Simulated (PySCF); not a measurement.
# From one method to the next for LaF2

Aim: see what other levels and later steps give for LaF2.

Computed with PySCF 2.14.0. Level: each script names its method and basis.

2 further runs of the same task are left out: 2 for a known fault of the program.

**1. The starting structure**

LaF2: 3 atoms, charge 0, spin multiplicity 2.

Bond lengths: La1–F2 2.070 Å, La1–F3 2.070 Å. Angles: F2–La1–F3 110.5°.

Geometry (Å):

```xyz
3
F2La
La    0.0000    0.0000   -0.2597
F     1.7006    0.0000    0.9197
F    -1.7006    0.0000    0.9197
```

**2. The run that the others are compared with**

File input.py:

```python
from pyscf import gto, scf
from pyscf.prop.polarizability import uhf as pol

mol = gto.M(
    atom='La 0 0 -0.2597; F 1.7006 0 0.9197; F -1.7006 0 0.9197',
    basis='def2-svpd',
    ecp={'La': 'def2-svpd'},
    charge=0,
    spin=1,
    verbose=4,
)
mf = scf.UHF(mol)
mf.kernel()
print('polarizability (a.u.)')
print(pol.Polarizability(mf).polarizability().round(4))
mf.dip_moment()
print('orbital energies (hartree):', [e[max(0, n-3):n+3].round(4) for e, n in zip(mf.mo_energy, mol.nelec)])
```

Run with:

```sh
OMP_NUM_THREADS=1 python input.py
```

Output:

```text
PySCF version 2.14.0

[INPUT] verbose = 4
[INPUT] num. atoms = 3
[INPUT] num. electrons = 29
[INPUT] charge = 0
[INPUT] spin (= nelec alpha-beta = 2S) = 1
[INPUT] symmetry False subgroup None
[INPUT] Mole.unit = angstrom
[INPUT] Symbol           X                Y                Z      unit          X                Y                Z       unit  Magmom
[INPUT]  1 La     0.000000000000   0.000000000000  -0.259700000000 AA    0.000000000000   0.000000000000  -0.490761874550 Bohr   0.0
[INPUT]  2 F      1.700600000000   0.000000000000   0.919700000000 AA    3.213668247435   0.000000000000   1.737981116762 Bohr   0.0
[INPUT]  3 F     -1.700600000000   0.000000000000   0.919700000000 AA   -3.213668247435   0.000000000000   1.737981116762 Bohr   0.0

nuclear repulsion = 63.2304513977134
number of shells = 31
number of NR pGTOs = 126
number of NR cGTOs = 81
basis = def2-svpd
ecp = {'La': 'def2-svpd'}

******** <class 'pyscf.scf.uhf.UHF'> ********
method = UHF
initial guess = minao
damping factor = 0
level_shift factor = 0
DIIS = <class 'pyscf.scf.diis.CDIIS'>
diis_start_cycle = 1
diis_space = 8
diis_damp = 0
SCF conv_tol = 1e-09
SCF conv_tol_grad = None
SCF max_cycles = 50
direct_scf = True
direct_scf_tol = 1e-13
number electrons alpha = 15  beta = 14
Set gradient conv threshold to 3.16228e-05
init E= -226.218257253162
[... the frontier-level lines of each cycle are left out ...]

cycle= 1 E= -229.884547998339  delta_E= -3.67  |g|= 0.596  |ddm|= 7.58
cycle= 2 E= -229.957603366773  delta_E= -0.0731  |g|= 0.434  |ddm|= 0.92
cycle= 3 E= -230.020091387328  delta_E= -0.0625  |g|= 0.0353  |ddm|= 0.327
cycle= 4 E= -230.021870765525  delta_E= -0.00178  |g|= 0.0104  |ddm|= 0.199
cycle= 5 E= -230.022289216798  delta_E= -0.000418  |g|= 0.00515  |ddm|= 0.118
cycle= 6 E= -230.022422793254  delta_E= -0.000134  |g|= 0.00174  |ddm|= 0.0824
cycle= 7 E= -230.022447291239  delta_E= -2.45e-05  |g|= 0.00137  |ddm|= 0.0162
cycle= 8 E= -230.022470234609  delta_E= -2.29e-05  |g|= 0.00103  |ddm|= 0.0165
cycle= 9 E= -230.022496328877  delta_E= -2.61e-05  |g|= 0.00038  |ddm|= 0.0336
cycle= 10 E= -230.022498840077  delta_E= -2.51e-06  |g|= 0.000119  |ddm|= 0.0123
cycle= 11 E= -230.022498935663  delta_E= -9.56e-08  |g|= 4.61e-05  |ddm|= 0.00217
cycle= 12 E= -230.022498949934  delta_E= -1.43e-08  |g|= 1.69e-05  |ddm|= 0.000721
cycle= 13 E= -230.022498951609  delta_E= -1.68e-09  |g|= 5.58e-06  |ddm|= 0.000221
cycle= 14 E= -230.022498951761  delta_E= -1.51e-10  |g|= 1.66e-06  |ddm|= 7.88e-05
Extra cycle  E= -230.022498951766  delta_E= -5.91e-12  |g|= 9.47e-07  |ddm|= 9.92e-06
converged SCF energy = -230.022498951766  <S^2> = 0.75094622  2S+1 = 2.000946
polarizability (a.u.)
Isotropic polarizability 225.053690291
Polarizability anisotropy 228.045121968
[[103.1956  -0.      -0.    ]
 [ -0.     364.7089   0.    ]
 [ -0.       0.     207.2566]]
Dipole moment(X, Y, Z, Debye): -0.00000, -0.00000, -2.54971
orbital energies (hartree): [array([-0.582 , -0.5752, -0.204 ,  0.0007,  0.0153,  0.0342]), array([-0.5949, -0.5831, -0.5752,  0.0048,  0.038 ,  0.0468])]
```

Run time: 5.2 s. Hardware: 1 thread of Arm Neoverse N1, shared host; peak memory 0.15 GiB.

Base result: E(SCF) = -230.022499 Eh, 14 cycles, ⟨S²⟩ = 0.751, μ = 2.55 D, α(xx, yy, zz) = 103.2, 364.7, 207.3 bohr³.

No search for the lowest state was made; open d or f shells can end in a higher solution.

**3. Bhandhlyp (UKS)**

Run 1 changes functional: none (Hartree–Fock) → bhandhlyp; SCF type: UHF → UKS; step after the SCF: polarizability → analyze.

File input.py:

```python
from pyscf import gto, dft

mol = gto.M(
    atom='La 0 0 -0.2597; F 1.7006 0 0.9197; F -1.7006 0 0.9197',
    basis='def2-svpd',
    ecp={'La': 'def2-svpd'},
    charge=0,
    spin=1,
    verbose=4,
)
mf = dft.UKS(mol, xc='bhandhlyp')
mf.kernel()
mf.mulliken_pop()
mf.dip_moment()
print('orbital energies (hartree):', [e[max(0, n-3):n+3].round(4) for e, n in zip(mf.mo_energy, mol.nelec)])
```

Run with:

```sh
OMP_NUM_THREADS=1 python input.py
```

Output:

```text
[... 21 set-up lines left out, the same as in an earlier log ...]
******** <class 'pyscf.dft.uks.UKS'> ********
method = UKS
[... 13 set-up lines left out, the same as in an earlier log ...]
XC library pyscf.dft.libxc version 7.0.0
    S. Lehtola, C. Steigemann, M. J.T. Oliveira, and M. A.L. Marques.,  SoftwareX 7, 1–5 (2018)
XC functionals = bhandhlyp
    A. D. Becke.,  J. Chem. Phys. 98, 1372 (1993)
    Defined through Gaussian implementation.
radial grids:
    Treutler-Ahlrichs [JCP 102, 346 (1995); DOI:10.1063/1.469408] (M4) radial grids
[... 1 set-up line left out, the same as in an earlier log ...]
becke partition: Becke, JCP 88, 2547 (1988); DOI:10.1063/1.454033
pruning grids: <function nwchem_prune>
grids dens level: 3
symmetrized grids: False
atomic radii adjust function: <function treutler_atomic_radii_adjust>
small_rho_cutoff = 0
[... 1 set-up line left out, the same as in an earlier log ...]
tot grids = 53232
init E= -227.57018841111
[... the frontier-level lines of each cycle are left out ...]

cycle= 1 E= -230.941861720919  delta_E= -3.37  |g|= 0.621  |ddm|= 7.49
cycle= 2 E= -230.843972611246  delta_E= 0.0979  |g|= 0.867  |ddm|= 1.38
cycle= 3 E= -231.098348463753  delta_E= -0.254  |g|= 0.0716  |ddm|= 0.533
cycle= 4 E= -231.100832923122  delta_E= -0.00248  |g|= 0.0115  |ddm|= 0.142
cycle= 5 E= -231.101054729018  delta_E= -0.000222  |g|= 0.0052  |ddm|= 0.0616
cycle= 6 E= -231.101131967509  delta_E= -7.72e-05  |g|= 0.0024  |ddm|= 0.03
cycle= 7 E= -231.101187559542  delta_E= -5.56e-05  |g|= 0.00136  |ddm|= 0.0331
cycle= 8 E= -231.101213300095  delta_E= -2.57e-05  |g|= 0.000533  |ddm|= 0.0286
cycle= 9 E= -231.101218116746  delta_E= -4.82e-06  |g|= 0.000111  |ddm|= 0.0171
cycle= 10 E= -231.101218245923  delta_E= -1.29e-07  |g|= 3.15e-05  |ddm|= 0.00276
cycle= 11 E= -231.101218250928  delta_E= -5e-09  |g|= 9.13e-06  |ddm|= 0.000492
cycle= 12 E= -231.101218251238  delta_E= -3.1e-10  |g|= 2.84e-06  |ddm|= 0.000124
Extra cycle  E= -231.10121825126  delta_E= -2.24e-11  |g|= 1.67e-06  |ddm|= 2.19e-05
converged SCF energy = -231.10121825126  <S^2> = 0.7504152  2S+1 = 2.0004152
 ** Mulliken pop       alpha | beta **
pop of  0 La 5s        0.05713 | 0.05268
pop of  0 La 6s       -0.28424 | -0.26255
pop of  0 La 7s        0.87571 | 0.83255
pop of  0 La 8s        0.35325 | 0.37764
pop of  0 La 9s        0.54194 | 0.01437
pop of  0 La 10s        0.19235 | -0.00151
pop of  0 La 5px       0.89970 | 0.89479
pop of  0 La 5py       0.87502 | 0.89046
pop of  0 La 5pz       0.89452 | 0.89099
pop of  0 La 6px       0.08550 | 0.09170
pop of  0 La 6py       0.12439 | 0.11181
pop of  0 La 6pz       0.09600 | 0.10595
pop of  0 La 7px       0.00088 | 0.00085
pop of  0 La 7py      -0.00068 | -0.00090
pop of  0 La 7pz       0.02447 | -0.00007
pop of  0 La 8px      -0.00058 | -0.00107
pop of  0 La 8py       0.00007 | -0.00356
pop of  0 La 8pz       0.05613 | -0.00432
pop of  0 La 5dxy      0.04862 | 0.04740
pop of  0 La 5dyz      0.02637 | 0.02512
pop of  0 La 5dz^2     0.05271 | 0.04556
pop of  0 La 5dxz      0.13212 | 0.13105
pop of  0 La 5dx2-y2    0.24175 | 0.07173
pop of  0 La 6dxy     -0.00498 | -0.00546
pop of  0 La 6dyz     -0.00321 | -0.00351
pop of  0 La 6dz^2    -0.00744 | -0.00717
pop of  0 La 6dxz     -0.00116 | -0.00113
pop of  0 La 6dx2-y2    0.05148 | -0.00186
pop of  0 La 4f-3      0.00763 | 0.00740
pop of  0 La 4f-2      0.00929 | 0.00920
pop of  0 La 4f-1      0.00032 | 0.00031
pop of  0 La 4f+0      0.00615 | 0.00613
pop of  0 La 4f+1      0.01659 | 0.01653
pop of  0 La 4f+2      0.01599 | 0.01572
pop of  0 La 4f+3      0.00775 | 0.00779
pop of  1 F 1s        0.99509 | 0.99508
pop of  1 F 2s        0.56359 | 0.56322
pop of  1 F 3s        0.40763 | 0.40779
pop of  1 F 4s        0.01556 | 0.02361
pop of  1 F 2px       0.55616 | 0.55679
pop of  1 F 2py       0.55019 | 0.55109
pop of  1 F 2pz       0.55846 | 0.55811
pop of  1 F 3px       0.34032 | 0.34061
pop of  1 F 3py       0.36071 | 0.36064
pop of  1 F 3pz       0.35166 | 0.35154
pop of  1 F 4px       0.02137 | 0.02688
pop of  1 F 4py       0.04550 | 0.04694
pop of  1 F 4pz       0.03310 | 0.03590
pop of  1 F 3dxy      0.00020 | 0.00020
pop of  1 F 3dyz      0.00010 | 0.00010
pop of  1 F 3dz^2     0.00021 | 0.00021
pop of  1 F 3dxz      0.00043 | 0.00041
pop of  1 F 3dx2-y2    0.00028 | 0.00026
pop of  1 F 4dxy      0.00124 | 0.00125
pop of  1 F 4dyz      0.00064 | 0.00065
pop of  1 F 4dz^2     0.00047 | 0.00061
pop of  1 F 4dxz      0.00068 | 0.00049
pop of  1 F 4dx2-y2    0.00065 | 0.00033
pop of  2 F 1s        0.99509 | 0.99508
pop of  2 F 2s        0.56359 | 0.56322
pop of  2 F 3s        0.40763 | 0.40779
pop of  2 F 4s        0.01556 | 0.02361
pop of  2 F 2px       0.55616 | 0.55679
pop of  2 F 2py       0.55019 | 0.55109
pop of  2 F 2pz       0.55846 | 0.55811
pop of  2 F 3px       0.34032 | 0.34061
pop of  2 F 3py       0.36071 | 0.36064
pop of  2 F 3pz       0.35166 | 0.35154
pop of  2 F 4px       0.02137 | 0.02688
pop of  2 F 4py       0.04550 | 0.04694
pop of  2 F 4pz       0.03310 | 0.03590
pop of  2 F 3dxy      0.00020 | 0.00020
pop of  2 F 3dyz      0.00010 | 0.00010
pop of  2 F 3dz^2     0.00021 | 0.00021
pop of  2 F 3dxz      0.00043 | 0.00041
pop of  2 F 3dx2-y2    0.00028 | 0.00026
pop of  2 F 4dxy      0.00124 | 0.00125
pop of  2 F 4dyz      0.00064 | 0.00065
pop of  2 F 4dz^2     0.00047 | 0.00061
pop of  2 F 4dxz      0.00068 | 0.00049
pop of  2 F 4dx2-y2    0.00065 | 0.00033
In total            15.00000 | 14.00000
 ** Mulliken atomic charges   ( Nelec_alpha | Nelec_beta ) **
charge of  0La =      1.25387  (     5.39154      4.35459 )
charge of  1F =     -0.62694  (     4.80423      4.82270 )
charge of  2F =     -0.62694  (     4.80423      4.82270 )
Dipole moment(X, Y, Z, Debye):  0.00000,  0.00000, -3.72114
orbital energies (hartree): [array([-0.4627, -0.4563, -0.1713, -0.0409, -0.0379,  0.    ]), array([-0.4714, -0.4625, -0.4556, -0.0612, -0.0226, -0.0203])]
```

It took 11 s on 1 thread of Arm Neoverse N1, shared host; peak memory 0.32 GiB.

Outcome: E(SCF) = -231.101218 Eh, 12 cycles, ⟨S²⟩ = 0.750, μ = 3.72 D.

**4. MP2**

Run 2 changes step after the SCF: polarizability → mp2; frozen orbitals: none → 2.

input.py: that of step 2 with these lines changed.

```diff
@@ -1,3 +1,2 @@
-from pyscf import gto, scf
-from pyscf.prop.polarizability import uhf as pol
+from pyscf import gto, scf, mp
 
@@ -13,4 +12,3 @@
 mf.kernel()
-print('polarizability (a.u.)')
-print(pol.Polarizability(mf).polarizability().round(4))
+mp.MP2(mf, frozen=2).kernel()
 mf.dip_moment()
```

Run with:

```sh
OMP_NUM_THREADS=1 python input.py
```

Output:

```text
[... 37 set-up lines left out, the same as in an earlier log ...]
init E= -226.218257253162
[... the frontier-level lines of each cycle are left out ...]

cycle= 1 E= -229.884547998339  delta_E= -3.67  |g|= 0.596  |ddm|= 7.58
cycle= 2 E= -229.957603366773  delta_E= -0.0731  |g|= 0.434  |ddm|= 0.92
cycle= 3 E= -230.020091387328  delta_E= -0.0625  |g|= 0.0353  |ddm|= 0.327
cycle= 4 E= -230.021870765525  delta_E= -0.00178  |g|= 0.0104  |ddm|= 0.199
cycle= 5 E= -230.022289216798  delta_E= -0.000418  |g|= 0.00515  |ddm|= 0.118
cycle= 6 E= -230.022422793254  delta_E= -0.000134  |g|= 0.00174  |ddm|= 0.0824
cycle= 7 E= -230.022447291239  delta_E= -2.45e-05  |g|= 0.00137  |ddm|= 0.0162
cycle= 8 E= -230.022470234609  delta_E= -2.29e-05  |g|= 0.00103  |ddm|= 0.0165
cycle= 9 E= -230.022496328877  delta_E= -2.61e-05  |g|= 0.00038  |ddm|= 0.0336
cycle= 10 E= -230.022498840077  delta_E= -2.51e-06  |g|= 0.000119  |ddm|= 0.0123
cycle= 11 E= -230.022498935663  delta_E= -9.56e-08  |g|= 4.61e-05  |ddm|= 0.00217
cycle= 12 E= -230.022498949934  delta_E= -1.43e-08  |g|= 1.69e-05  |ddm|= 0.000721
cycle= 13 E= -230.022498951609  delta_E= -1.68e-09  |g|= 5.58e-06  |ddm|= 0.000221
cycle= 14 E= -230.022498951761  delta_E= -1.51e-10  |g|= 1.66e-06  |ddm|= 7.88e-05
Extra cycle  E= -230.022498951766  delta_E= -5.91e-12  |g|= 9.47e-07  |ddm|= 9.92e-06
converged SCF energy = -230.022498951766  <S^2> = 0.75094622  2S+1 = 2.000946

******** <class 'pyscf.mp.ump2.UMP2'> ********
nocc = (np.int64(13), np.int64(12)), nmo = (79, 79)
frozen orbitals 2
E(UMP2) = -230.59144015432  E_corr = -0.568941202553139
E(SCS-UMP2) = -230.561598422252  E_corr = -0.539099470485578
E_corr(same-spin) = -0.165726891436371
E_corr(oppo-spin) = -0.403214311116768
Dipole moment(X, Y, Z, Debye): -0.00000, -0.00000, -2.54971
orbital energies (hartree): [array([-0.582 , -0.5752, -0.204 ,  0.0007,  0.0153,  0.0342]), array([-0.5949, -0.5831, -0.5752,  0.0048,  0.038 ,  0.0468])]
```

Run time: 3.8 s. Hardware: 1 thread of Arm Neoverse N1, shared host.

Outcome: E(SCF) = -230.022499 Eh (no change), 14 cycles, E(MP2) − E(SCF) = -0.56894 Eh, ⟨S²⟩ = 0.751, μ = 2.55 D (of the SCF density).

**5. All runs together**

```csv
run,E(SCF) (hartree),from base (eV),cycles,"gap, α spin (eV)",SCF dipole (D),after the SCF
base,-230.022499,0,14,5.57,2.55,n/a
bhandhlyp (UKS),-231.101218,not comparable,12,3.55,3.72,n/a
MP2,-230.022499,0.0000,14,5.57,2.55,"MP2 correlation -15.482 eV, core frozen"
```

Wall time on 1 thread of Arm Neoverse N1, shared host, start-up included: base 5.2 s; bhandhlyp (UKS) 11 s; MP2 3.8 s.

In words: Total energies of different functionals can't be compared with each other; differences within one functional can.
